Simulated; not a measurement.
# Mo3As: one candidate of a structure search, part 3 of 4

Aim: relax a trial structure of Mo3As and see where it ends.

DFT PBE, scalar-relativistic, plane waves, PAW. The steps go on from the part before.

## 4. Another rough relaxation

The end of the coarse run is made exact in the group found at a tolerance of 0.06 Å and reduced to its primitive cell.

input.yaml reads:

```yaml
crystal:
  lattice:
    - [5.4310903156, 0.0, 0.0]
    - [-2.7155451578, 4.7034621836, 0.0]
    - [0.0, 0.0, 5.0845407512]
  atoms:
    - { symbol: Mo, position: [0.5939789153, 0.0, 0.75] }
    - { symbol: Mo, position: [0.5939789153, 0.5939789153, 0.25] }
    - { symbol: Mo, position: [0.4060210847, 0.0, 0.25] }
    - { symbol: Mo, position: [0.4060210847, 0.4060210847, 0.75] }
    - { symbol: Mo, position: [0.0, 0.5939789153, 0.75] }
    - { symbol: Mo, position: [0.0, 0.4060210847, 0.25] }
    - { symbol: As, position: [0.0, 0.0, 0.5] }
    - { symbol: As, position: [0.0, 0.0, 0.0] }
basis:
  ecutwfc: 420
kpoints:
  mp_grid: { grid: [6, 6, 4] }
hamiltonian:
  xc: pbe
scf:
  occupations: { method: gaussian, width: 0.1 }
  lower_state_search: "off"
output:
  forces: true
  stress: true
  eigenvalues: true
relax:
  adjacent_minimum: "off"
  f_tol: 0.04
  max_steps: 70
  cell: { stress_tol: 0.4 }
```

Launch:

```bash
dft run input.yaml --threads 1 --pin off --max-ram 2560MiB --backend cpu --events-out ev --progress --plain --runs-dir out
```

What it wrote:

```text
Warning: RAYON_NUM_THREADS=1 ignored (pool sized by the plan → 1); use --threads N
Engine: dft, aarch64-unknown-linux-gnu
Pseudopotentials: kind: paw
Pseudopotential: Mo, paw, valence charge 14, recommended cutoff 420 eV (normal), Mo.paw
Pseudopotential: As, paw, valence charge 15, recommended cutoff 420 eV (normal), As.paw
Functional definition: PBE
  parameter kappa = 0.804
  parameter beta = 0.06672455060314922
  exchange = pbe_x(kappa = kappa, mu = beta*pi^2/3)
  correlation = pbe_c(beta = beta)
Crystal: 8 atoms, lattice volume = 129.884 Å³
Basis set: ecut = 420 eV, 2531 PW (Γ), exchange–correlation on 80×80×72 points (8 copies of the dense FFT grid, shifted against one another)
Bands: 69, of which v1, the nominal top of the filled ones, is band 57 counted from 1 (56 counted from 0)
Symmetry: 24 space group operations
Space group: P63/mcm (ITA 193), of the structure as read, at distance tolerance 5.1e-5 Å
k-points: 21 of 144
Non-local potential: Mo, projectors of the file, l = 0: 3, l = 1: 2, l = 2: 2, l = 3: 1
Non-local potential: As, projectors of the file, l = 0: 2, l = 1: 2, l = 2: 3, l = 3: 1
PAW form: soft (Blöchl's): semilocal exchange-correlation on the pseudo side does not see the compensation charge
PAW one-centre angular grid: Mo, 590 points (default); XC on 64 Gauss nodes
PAW one-centre angular grid: As, 590 points (default); XC on 64 Gauss nodes
Initial density: superposition of atomic densities (neutral atoms: chi_scale 0, normalization atom), corrected by the library's trained network
Initial wavefunctions: pseudopotential atomic-orbital guess
Functional: x = pbe(κ = 0.804, μ = 0.2195149727645171), c = pbe(β = 0.06672455060314922)
SCF iter   1: F=—  HF=-39443.767187 eV  |F-HF|=—  |Δ(HF+E_count)|=         —  Δρ=7.50e-3  dr2=4.11e-2  ethr=1.77e-3  ⟨swp⟩=5.5  Hψ=4860  notcnv=0
preconditioner: auto → Kerker (q_TF=auto, 2.670 Å⁻¹)  [metal: Δε(μ)=0.021 eV  Ē_g=5.081 eV  σ=0.100 eV  W_gap=0.12  n_scr=40 (ndim 8)  ℏωp=22.1 eV  f_vac=0.000  D(μ)=7.96/eV (n_scr^D=70)]
SCF iter   2: F=—  HF=-39443.768517 eV  |F-HF|=—  |Δ(HF+E_count)|=   1.33e-3  Δρ=4.25e-3  dr2=1.41e-2  ethr=3.61e-5  ⟨swp⟩=2.0  Hψ=1777  notcnv=0
SCF iter   3: F=—  HF=-39443.769197 eV  |F-HF|=—  |Δ(HF+E_count)|=   6.79e-4  Δρ=5.52e-4  dr2=2.92e-4  ethr=1.23e-5  ⟨swp⟩=2.0  Hψ=1880  notcnv=0
SCF iter   4: F=—  HF=-39443.769193 eV  |F-HF|=—  |Δ(HF+E_count)|=   3.27e-6  Δρ=9.54e-5  dr2=8.93e-6  ethr=2.57e-7  ⟨swp⟩=2.1  Hψ=1914  notcnv=0
SCF iter   5: F=—  HF=-39443.769211 eV  |F-HF|=—  |Δ(HF+E_count)|=   1.72e-5  Δρ=2.58e-5  dr2=6.31e-7  ethr=7.83e-9  ⟨swp⟩=2.5  Hψ=2447  notcnv=0
SCF iter   6: F=—  HF=-39443.769211 eV  |F-HF|=—  |Δ(HF+E_count)|=   1.34e-7  Δρ=4.55e-6  dr2=2.27e-8  ethr=8.77e-11  ⟨swp⟩=8.0  Hψ=6063  notcnv=0
SCF iter   7: F=-39443.769211 eV  HF=-39443.769211 eV  |F-HF|=4.38e-9  |Δ(HF+E_count)|=   5.34e-8  Δρ=2.48e-6  dr2=6.15e-9  ethr=1.99e-11  ⟨swp⟩=3.9  Hψ=3899  notcnv=0
SCF 1 converged in 7 iterations: F = -39443.769211 eV  dr2 = 6.15e-9
relax step   1: F+E_penalty+E_count = -39443.76921075 eV  Δ(F+E_penalty+E_count) = +0.000e0 eV  max|allowed force component| = 1.164e-1 eV/Å  Δτ_max = 0.0000 Å  P = +0.479 GPa  Ω = 129.884 Å³  (7 SCF iters, dr2 threshold 1.00e-7 eV, accepted)
Crystal: 8 atoms, lattice volume = 129.748 Å³
Basis set: ecut = 420 eV, 2543 PW (Γ), exchange–correlation on 80×80×72 points (8 copies of the dense FFT grid, shifted against one another)
Initial density: handed on by an earlier stage of this run
Initial wavefunctions: those handed on with the density
iter 1 solved again at ethr=3.33e-6 eV; its pass at ethr=3.10e-3 eV (dr2=3.80e-3 eV) is discarded
SCF iter   1: F=—  HF=-39443.772194 eV  |F-HF|=—  |Δ(HF+E_count)|=         —  Δρ=2.07e-3  dr2=4.13e-3  ethr=3.33e-6  ⟨swp⟩=2.5  Hψ=6146  notcnv=0
preconditioner: auto → Kerker (q_TF=auto, 2.670 Å⁻¹)  [metal: Δε(μ)=0.022 eV  Ē_g=5.077 eV  σ=0.100 eV  W_gap=0.12  n_scr=40 (ndim 8)  ℏωp=22.1 eV  f_vac=0.000  D(μ)=7.40/eV (n_scr^D=70)]
SCF iter   2: F=—  HF=-39443.771506 eV  |F-HF|=—  |Δ(HF+E_count)|=   6.88e-4  Δρ=1.22e-3  dr2=1.38e-3  ethr=3.33e-6  ⟨swp⟩=1.9  Hψ=1804  notcnv=0
SCF iter   3: F=—  HF=-39443.771210 eV  |F-HF|=—  |Δ(HF+E_count)|=   2.96e-4  Δρ=1.86e-4  dr2=4.91e-5  ethr=1.21e-6  ⟨swp⟩=2.0  Hψ=2508  notcnv=0
SCF iter   4: F=—  HF=-39443.771212 eV  |F-HF|=—  |Δ(HF+E_count)|=   1.53e-6  Δρ=7.60e-5  dr2=4.65e-6  ethr=4.31e-8  ⟨swp⟩=2.0  Hψ=2513  notcnv=0
iter 5 did not close the SCF: its close was put off for the readings that it lacked (scf_convergence_deferred on its scf_iter line)
SCF iter   5: F=-39443.771212 eV  HF=-39443.771212 eV  |F-HF|=1.85e-8  |Δ(HF+E_count)|=   2.17e-7  Δρ=1.97e-5  dr2=2.66e-7  ethr=4.08e-9  ⟨swp⟩=2.2  Hψ=2378  notcnv=0
SCF iter   6: F=-39443.771212 eV  HF=-39443.771212 eV  |F-HF|=4.93e-9  |Δ(HF+E_count)|=   4.63e-8  Δρ=2.77e-6  dr2=9.75e-9  ethr=2.33e-10  ⟨swp⟩=1.9  Hψ=4623  notcnv=0
SCF 2 converged in 6 iterations: F = -39443.771212 eV  dr2 = 9.75e-9
relax step   2: F+E_penalty+E_count = -39443.77121189 eV  Δ(F+E_penalty+E_count) = -2.001e-3 eV  max|allowed force component| = 9.810e-2 eV/Å  Δτ_max = 0.0140 Å  P = +0.455 GPa  Ω = 129.748 Å³  energy of the carried Pulay correction = +3.152e-5 eV  (6 SCF iters, dr2 threshold 8.00e-7 eV, accepted)
Crystal: 8 atoms, lattice volume = 130.201 Å³
Basis set: ecut = 420 eV, 2555 PW (Γ), exchange–correlation on 80×80×72 points (8 copies of the dense FFT grid, shifted against one another)
iter 1 solved again at ethr=6.09e-7 eV; its pass at ethr=3.10e-3 eV (dr2=6.94e-4 eV) is discarded
SCF iter   1: F=—  HF=-39443.773461 eV  |F-HF|=—  |Δ(HF+E_count)|=         —  Δρ=8.54e-4  dr2=7.30e-4  ethr=6.09e-7  ⟨swp⟩=2.0  Hψ=5720  notcnv=0
preconditioner: auto → Kerker (q_TF=auto, 2.669 Å⁻¹)  [metal: Δε(μ)=0.011 eV  Ē_g=5.072 eV  σ=0.100 eV  W_gap=0.06  n_scr=40 (ndim 8)  ℏωp=22.1 eV  f_vac=0.000  D(μ)=7.65/eV (n_scr^D=70)]
SCF iter   2: F=—  HF=-39443.773354 eV  |F-HF|=—  |Δ(HF+E_count)|=   1.07e-4  Δρ=5.01e-4  dr2=2.41e-4  ethr=6.09e-7  ⟨swp⟩=1.2  Hψ=1480  notcnv=0
SCF iter   3: F=—  HF=-39443.773332 eV  |F-HF|=—  |Δ(HF+E_count)|=   2.20e-5  Δρ=7.91e-5  dr2=1.05e-5  ethr=2.11e-7  ⟨swp⟩=2.8  Hψ=2451  notcnv=0
SCF iter   4: F=—  HF=-39443.773328 eV  |F-HF|=—  |Δ(HF+E_count)|=   3.68e-6  Δρ=2.83e-5  dr2=8.96e-7  ethr=9.19e-9  ⟨swp⟩=2.0  Hψ=2503  notcnv=0
iter 5 did not close the SCF: its close was put off for the readings that it lacked (scf_convergence_deferred on its scf_iter line)
SCF iter   5: F=-39443.773328 eV  HF=-39443.773328 eV  |F-HF|=4.72e-8  |Δ(HF+E_count)|=   1.29e-7  Δρ=1.01e-5  dr2=1.10e-7  ethr=7.86e-10  ⟨swp⟩=2.0  Hψ=2474  notcnv=0
SCF iter   6: F=-39443.773328 eV  HF=-39443.773328 eV  |F-HF|=3.23e-9  |Δ(HF+E_count)|=   7.25e-9  Δρ=1.77e-6  dr2=5.21e-9  ethr=9.65e-11  ⟨swp⟩=2.0  Hψ=4124  notcnv=0
SCF 3 converged in 6 iterations: F = -39443.773328 eV  dr2 = 5.21e-9
relax step   3: F+E_penalty+E_count = -39443.77332801 eV  Δ(F+E_penalty+E_count) = -2.116e-3 eV  max|allowed force component| = 5.582e-3 eV/Å  Δτ_max = 0.0061 Å  P = -0.153 GPa  Ω = 130.201 Å³  energy of the carried Pulay correction = -7.332e-5 eV  (6 SCF iters, dr2 threshold 7.23e-7 eV, accepted)
Initial wavefunctions: pseudopotential atomic-orbital guess (no wavefunctions were taken with the density)
iter 1 solved again at ethr=4.97e-8 eV; its pass at ethr=3.10e-3 eV (dr2=5.66e-5 eV) is discarded
SCF iter   1: F=—  HF=-39443.773379 eV  |F-HF|=—  |Δ(HF+E_count)|=         —  Δρ=4.52e-5  dr2=7.41e-8  ethr=4.97e-8  ⟨swp⟩=3.0  Hψ=8525  notcnv=0
preconditioner: auto → Kerker (q_TF=auto, 2.669 Å⁻¹)  [metal: Δε(μ)=0.011 eV  Ē_g=5.069 eV  σ=0.100 eV  W_gap=0.06  n_scr=40 (ndim 8)  ℏωp=22.1 eV  f_vac=0.000  D(μ)=7.68/eV (n_scr^D=70)]
SCF iter   2: F=—  HF=-39443.773407 eV  |F-HF|=—  |Δ(HF+E_count)|=   2.72e-5  Δρ=2.30e-5  dr2=1.97e-8  ethr=6.50e-11  ⟨swp⟩=2.2  Hψ=2597  notcnv=0
iter 3 did not close the SCF: its close was put off for the readings that it lacked (scf_convergence_deferred on its scf_iter line)
SCF iter   3: F=-39443.773408 eV  HF=-39443.773408 eV  |F-HF|=4.80e-10  |Δ(HF+E_count)|=   1.54e-6  Δρ=6.61e-7  dr2=2.57e-10  ethr=1.73e-11  ⟨swp⟩=1.0  Hψ=1449  notcnv=0
iter 4 did not close the SCF: its close was put off for the readings that it lacked (scf_convergence_deferred on its scf_iter line)
SCF iter   4: F=-39443.773408 eV  HF=-39443.773408 eV  |F-HF|=4.37e-11  |Δ(HF+E_count)|=  6.18e-10  Δρ=2.71e-7  dr2=1.42e-10  ethr=1.00e-12  ⟨swp⟩=2.0  Hψ=2081  notcnv=0
iter 5 did not close the SCF: its close was put off for the readings that it lacked (scf_convergence_deferred on its scf_iter line)
SCF iter   5: F=-39443.773408 eV  HF=-39443.773408 eV  |F-HF|=7.28e-12  |Δ(HF+E_count)|=  1.46e-11  Δρ=1.22e-7  dr2=2.63e-11  ethr=1.00e-12  ⟨swp⟩=1.0  Hψ=1449  notcnv=0
iter 6 did not close the SCF: its close was put off for the readings that it lacked (scf_convergence_deferred on its scf_iter line)
SCF iter   6: F=-39443.773408 eV  HF=-39443.773408 eV  |F-HF|=7.28e-12  |Δ(HF+E_count)|=    0.00e0  Δρ=2.50e-8  dr2=7.55e-13  ethr=1.00e-12  ⟨swp⟩=1.0  Hψ=1449  notcnv=0
SCF iter   7: F=-39443.773408 eV  HF=-39443.773408 eV  |F-HF|=1.46e-11  |Δ(HF+E_count)|=  7.28e-12  Δρ=4.56e-9  dr2=1.83e-14  ethr=1.00e-12  ⟨swp⟩=1.0  Hψ=2982  notcnv=0
SCF 4 converged in 7 iterations: F = -39443.773408 eV  dr2 = 1.83e-14
relax step   4: F+E_penalty+E_count = -39443.77340814 eV  Δ(F+E_penalty+E_count) = -8.013e-5 eV  max|allowed force component| = 5.547e-3 eV/Å  Δτ_max = 0.0000 Å  P = -0.154 GPa  Ω = 130.201 Å³  stress off target by 1.94e-1 GPa  SCF on the basis re-selected at this cell (its energy is not comparable with the rows above)  (7 SCF iters)
basis re-selected at this cell: Δ(F+E_penalty+E_count) = -8.013e-5 eV, ΔP = -0.000 GPa vs the last step (what re-selecting the basis moved, of the pressure what is left beyond the Pulay correction that the steps carried, after the strain that the cell walked since its last selection, with what the two solves' SCF thresholds leave and, on support functions, any second-order correction that the steps lacked; it is no measure of the basis error at this ecutwfc). This SCF's stress stands 1.94e-1 GPa from its target on what of the cell is left free (relax.cell.stress_tol is 4.00e-1 GPa) and its largest allowed force component is 5.55e-3 eV/Å (relax.f_tol is 4.00e-2 eV/Å): within both
SCF converged after 7 iterations
Free energy (F): -39443.773408 eV
Harris-Foulkes:  -39443.773408 eV  (|F-HF|=1.46e-11)
Internal energy: -39443.734990 eV  (E = F + TS)
E sigma→0 (E₀):  -39443.754199 eV
Entropy (-TS):   -0.038418 eV (-4.802 meV/atom)
Fermi energy:    18.798272 eV
--- Per-component energies (eV) ---
  E_band       = -726.980829
  E_kinetic    = 2858.912664
  E_local      = -7946.178117  (includes V_loc(G=0)·N_el)
  E_nonlocal   = -474.009717
  E_hartree    = 3386.592615
  E_xc         = -1259.208825
  E_vxc        = -1532.658240  (∫ρ·V_xc dr)
  E_paw        = -22882.643379  (= ΣΔE_a)
  E_vpaw       = -406.232895  (= ΣTr[D̂ρ^β])
  E_aug_tail   = 0.000245  (compensation charges beyond the density's cutoff)
  E_ewald      = -13127.200477
  E_smearing   = -0.038418  (= −TS)
  E_closure    = 0.000000  (closes the sum)
  Σ components = -39443.773408   (vs F -39443.773408, Δ=0.00e0)
--- Forces (eV/Å), atoms counted from 1 ---
  atom   1  Mo     0.00554720    -0.00000000     0.00000000
  atom   2  Mo     0.00277360     0.00480402     0.00000000
  atom   3  Mo    -0.00554720    -0.00000000     0.00000000
  atom   4  Mo    -0.00277360    -0.00480402     0.00000000
  atom   5  Mo    -0.00277360     0.00480402     0.00000000
  atom   6  Mo     0.00277360    -0.00480402     0.00000000
  atom   7  As     0.00000000    -0.00000000    -0.00000000
  atom   8  As    -0.00000000    -0.00000000     0.00000000
  max |Σ_I F_I| component: 1.56e-17 eV/Å
--- Stress (GPa, compression-positive) ---
       -0.194109      -0.000000       0.000000
        0.000000      -0.194109       0.000000
        0.000000       0.000000      -0.072593
  P = ⅓ Tr σ = -0.1536 GPa (-1.536 kbar)
--- Band table (eV; the first three rows and the last of 21) ---
  k-point 0: bands = ["-42.0454", "-41.9294", "-41.9294", "-41.9236", "-41.8332", "-41.8332", "-17.5888", "-17.5564", "-17.5564", "-17.4674", "-17.4674", "-17.4283", "-17.4119", "-17.4119", "-17.4038", "-17.4038", "-16.5718", "-16.4966", "-16.3410", "-16.3410", "-16.3136", "-16.2603", "-16.2603", "-16.1699", "-16.1699", "-15.9951", "-15.8991", "-15.6877", "-15.6877", "-15.6835", "-15.6791", "-15.6791", "-15.6475", "-15.6475", "4.5940", "8.8903", "10.9166", "13.8291", "13.8786", "13.8786", "14.0576", "14.0576", "14.5234", "15.6381", "15.6381", "16.1630", "16.4997", "17.5572", "17.5572", "17.6384", "17.6384", "18.1068", "18.3266", "18.3266", "18.3850", "18.4418", "18.4418", "19.1525", "19.1525", "19.6229", "19.8455", "19.8455", "19.9917", "19.9917", "20.0865", "20.1862", "21.0305", "21.0785", "22.2434"]
  k-point 1: bands = ["-42.0278", "-41.9416", "-41.9154", "-41.9154", "-41.8474", "-41.8474", "-17.5646", "-17.5424", "-17.5424", "-17.4780", "-17.4780", "-17.4506", "-17.4102", "-17.4102", "-17.4048", "-17.4048", "-16.4702", "-16.4620", "-16.3881", "-16.3881", "-16.3408", "-16.2278", "-16.2278", "-16.1094", "-16.1094", "-16.0218", "-15.8983", "-15.7783", "-15.7498", "-15.7498", "-15.6721", "-15.6721", "-15.6426", "-15.6426", "4.9317", "7.4604", "12.9070", "13.8003", "13.8003", "13.8613", "13.8613", "14.1974", "14.9131", "15.9313", "15.9456", "15.9456", "16.4584", "17.3955", "17.4104", "17.4104", "17.6157", "17.6218", "17.6218", "17.9782", "17.9782", "18.7700", "18.7700", "18.9937", "19.1021", "19.1021", "19.8690", "20.0117", "20.1935", "20.1935", "20.2626", "20.2626", "20.8183", "21.5062", "22.1229"]
  k-point 2: bands = ["-41.9849", "-41.9849", "-41.8815", "-41.8815", "-41.8815", "-41.8815", "-17.5088", "-17.5088", "-17.5088", "-17.5088", "-17.5067", "-17.5067", "-17.4069", "-17.4069", "-17.4069", "-17.4069", "-16.4059", "-16.4059", "-16.3388", "-16.3388", "-16.3388", "-16.3388", "-16.2026", "-16.2026", "-15.9026", "-15.9026", "-15.9026", "-15.9026", "-15.8830", "-15.8830", "-15.6555", "-15.6555", "-15.6555", "-15.6555", "5.9140", "5.9140", "13.7171", "13.7171", "13.7171", "13.7171", "15.0905", "15.0905", "15.8951", "15.8951", "15.9930", "15.9930", "16.5488", "16.5488", "16.5488", "16.5488", "16.9927", "16.9927", "18.0648", "18.0648", "18.0648", "18.0648", "18.8005", "18.8005", "18.8005", "18.8005", "19.8622", "19.8622", "20.5500", "20.5500", "20.5500", "20.5500", "21.2105", "21.2105", "22.2698"]
  k-point 20: bands = ["-41.9328", "-41.9328", "-41.9328", "-41.9328", "-41.8829", "-41.8829", "-17.5088", "-17.5088", "-17.5088", "-17.5088", "-17.5062", "-17.5062", "-17.4099", "-17.4099", "-17.4099", "-17.4099", "-16.3093", "-16.3093", "-16.3093", "-16.3093", "-16.3050", "-16.3050", "-16.0368", "-16.0368", "-16.0368", "-16.0368", "-15.8958", "-15.8958", "-15.8167", "-15.8167", "-15.8167", "-15.8167", "-15.7685", "-15.7685", "6.1252", "6.1252", "13.2989", "13.2989", "13.2989", "13.2989", "14.9709", "14.9709", "15.5887", "15.5887", "15.5887", "15.5887", "16.5327", "16.5327", "16.5327", "16.5327", "17.8929", "17.8929", "18.4069", "18.4069", "19.1882", "19.1882", "19.1882", "19.1882", "19.5062", "19.5062", "19.8393", "19.8393", "19.8393", "19.8393", "20.3246", "20.3246", "21.1024", "21.1024", "21.1024"]
--- Relaxed structure (3 steps of the walk, 3 accepted, 1 SCFs on fresh bases) ---
  F+E_penalty+E_count = -39443.77340814 eV   max|allowed force component| = 5.547e-3 eV/Å   (the final SCF, on the basis selected at the relaxed cell)
  cell:  # Å, volume = 130.2012 Å³
    - [5.4251251686385915, 0.0, 0.0]
    - [-2.7125625843192958, 4.698296214751357, 0.0]
    - [0.0, 0.0, 5.108165465682336]
  atoms:
    - { symbol: Mo, position: [0.5925170345351706, -9.220460419737793e-20, 0.7500000000000001] }
    - { symbol: Mo, position: [0.5925170345351706, 0.5925170345351706, 0.25] }
    - { symbol: Mo, position: [0.40748296546482937, -9.220460419737793e-20, 0.25] }
    - { symbol: Mo, position: [0.4074829654648293, 0.4074829654648293, 0.7500000000000001] }
    - { symbol: Mo, position: [0.0, 0.5925170345351706, 0.7500000000000001] }
    - { symbol: Mo, position: [-2.7755575615628914e-17, 0.4074829654648293, 0.25] }
    - { symbol: As, position: [-6.1765373082796814e-21, -9.220460419737793e-20, 0.5] }
    - { symbol: As, position: [-6.1765373082796754e-21, -9.220460419737791e-20, 6.510306936047914e-36] }
```

Wall time 49 s (1 thread of Arm Neoverse V1, shared host); peak memory 0.48 GiB.

Relaxation path:

```csv
step,E - E(step 1) (eV/cell),largest force component (eV/Å),pressure (GPa),volume (Å³)
1,0.0000,0.1164,0.48,129.88
2,-0.0020,0.0981,0.45,129.75
3,-0.0041,0.0056,-0.15,130.20
4,-0.0042,0.0055,-0.15,130.20
```

Step 1 is the start. Step 4 repeats the geometry before it on a plane-wave basis chosen anew for that cell, so its energy need not be comparable with the rows above.

|  | before | after | change |
| --- | --- | --- | --- |
| a (Å) | 5.431 | 5.425 | -0.1 % |
| b (Å) | 5.431 | 5.425 | -0.1 % |
| c (Å) | 5.085 | 5.108 | +0.5 % |
| volume (Å³/atom) | 16.24 | 16.28 | +0.2 % |
| shortest distance (Å) | 2.542 | 2.553 | +0.4 % |
| space group (0.01 Å) | P6_3/mcm | P6_3/mcm | same |

The run keeps the 24 symmetry operations of the start, so it could not have lowered the symmetry.

## 5. Spin check on a coarse mesh

input.yaml reads:

```yaml
crystal:
  lattice:
    - [5.4251251686, 0.0, 0.0]
    - [-2.7125625843, 4.6982962148, 0.0]
    - [0.0, 0.0, 5.1081654657]
  atoms:
    - { symbol: Mo, position: [0.5925170345, 0.0, 0.75], spin: 1.0 }
    - { symbol: Mo, position: [0.5925170345, 0.5925170345, 0.25], spin: 1.0 }
    - { symbol: Mo, position: [0.4074829655, 0.0, 0.25], spin: 1.0 }
    - { symbol: Mo, position: [0.4074829655, 0.4074829655, 0.75], spin: 1.0 }
    - { symbol: Mo, position: [0.0, 0.5925170345, 0.75], spin: 1.0 }
    - { symbol: Mo, position: [0.0, 0.4074829655, 0.25], spin: 1.0 }
    - { symbol: As, position: [0.0, 0.0, 0.5] }
    - { symbol: As, position: [0.0, 0.0, 0.0] }
basis:
  ecutwfc: 420
kpoints:
  mp_grid: { grid: [6, 6, 4] }
hamiltonian:
  xc: pbe
scf:
  occupations: { method: gaussian, width: 0.1 }
  lower_state_search: "off"
output:
  forces: true
  stress: true
  eigenvalues: true
  populations: true
magnetization:
  spin_polarized: true
```

Launch:

```bash
dft run input.yaml --threads 1 --pin off --max-ram 2560MiB --backend cpu --events-out ev --progress --plain --runs-dir out
```

What it wrote, shortened:

```text
[...]
SCF converged after 14 iterations
Magnetization: -0.0000 μB (57.0000 up, 57.0000 down)
Absolute magnetization: 0.0000 μB (∫|ρ↑−ρ↓|, with the PAW one-centre terms)
Spin contamination: 0.0000 ħ² per cell (⟨S²⟩ above its minimum at these occupations)
[...]
Free energy (F): -39443.773408 eV
[...]
E sigma→0 (E₀):  -39443.754199 eV
Entropy (-TS):   -0.038418 eV (-4.802 meV/atom)
Fermi energy:    18.798272 eV
[...]
  P = ⅓ Tr σ = -0.1536 GPa (-1.536 kbar)
--- Band table (eV; the first three rows and the last of 42) ---
[...]
--- Löwdin populations: 8 sites ---
  site symbol       q [e]    m [muB]
     0     Mo     13.9658    -0.0000
     1     Mo     13.9658    -0.0000
     2     Mo     13.9658    -0.0000
     3     Mo     13.9658    -0.0000
     4     Mo     13.9658    -0.0000
     5     Mo     13.9658    -0.0000
     6     As     14.8660     0.0000
     7     As     14.8660     0.0000
  spilling = 0.004151 (of n_electrons = 114.000000)
```

It took 45 s on 1 thread of Arm Neoverse V1, shared host; peak memory 0.59 GiB.

Site by site:

```csv
atom,Löwdin electrons
Mo1,13.97
Mo2,13.97
Mo3,13.97
Mo4,13.97
Mo5,13.97
Mo6,13.97
As7,14.87
As8,14.87
```

The Löwdin counts miss 0.47 of the 114 electrons, which the atomic orbitals do not span, so they are no charges.

The same cell is solved with trial moments on Mo. The largest site moment that stays is 0.00 μB and the cell's total 0.00 μB. The workflow keeps spin only above 0.25 μB on a site, so the next run goes without spin.

[end of part 3 of 4]
